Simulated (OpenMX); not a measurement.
IrRu: equation of state with PBE

Crystal: IrRu.

```xyz
2
Lattice="2.7249 0.0000 0.0000 -1.3625 2.3598 0.0000 0.0000 0.0000 4.3307" Properties=species:S:1:pos:R:3 pbc="T T T"
Ir    0.0000    0.0000    2.1653
Ru    1.3625    0.7866    0.0000
```

The cell comes from a database or a generator and needn't be the stable form of this composition.

* Program: OpenMX 3.8.5
* Task: equation of state
* Functional: PBE
* Potentials or basis: OpenMX 2013 PBE set, Ir7.0-s3p2d2f1, Ru7.0-s3p2d2, fixed grid of 28 × 28 × 54 points
* k mesh: 11 × 11 × 7
* Occupations: fermi-dirac, width 0.05 eV
* Spin: no spin polarisation

```
Equilibrium volume                        : 14.33 Å³/atom
Bulk modulus at fixed shape and positions : 337 GPa
Pressure derivative of the bulk modulus   : 5.2
```

Energy against volume, from the lowest point:
| volume (Å³/atom) | energy (meV/atom) |
| --- | --- |
| 13.089 | 135.80 |
| 13.367 | 77.80 |
| 13.645 | 37.04 |
| 13.924 | 11.80 |
| 14.202 | 0.00 |
| 14.481 | 0.17 |
| 14.759 | 11.31 |

Caveat: volumes in these bases differ from converged ones by about 1 %, for some elements by several; the cell was scaled at fixed shape and fractional positions, which overstates the stiffness of a crystal with free parameters, most of all of layers and chains; the basis of atomic orbitals isn't converged, which shifts pressures, moduli and gaps. The run has no spin-orbit coupling, so splittings on Ir are missing.
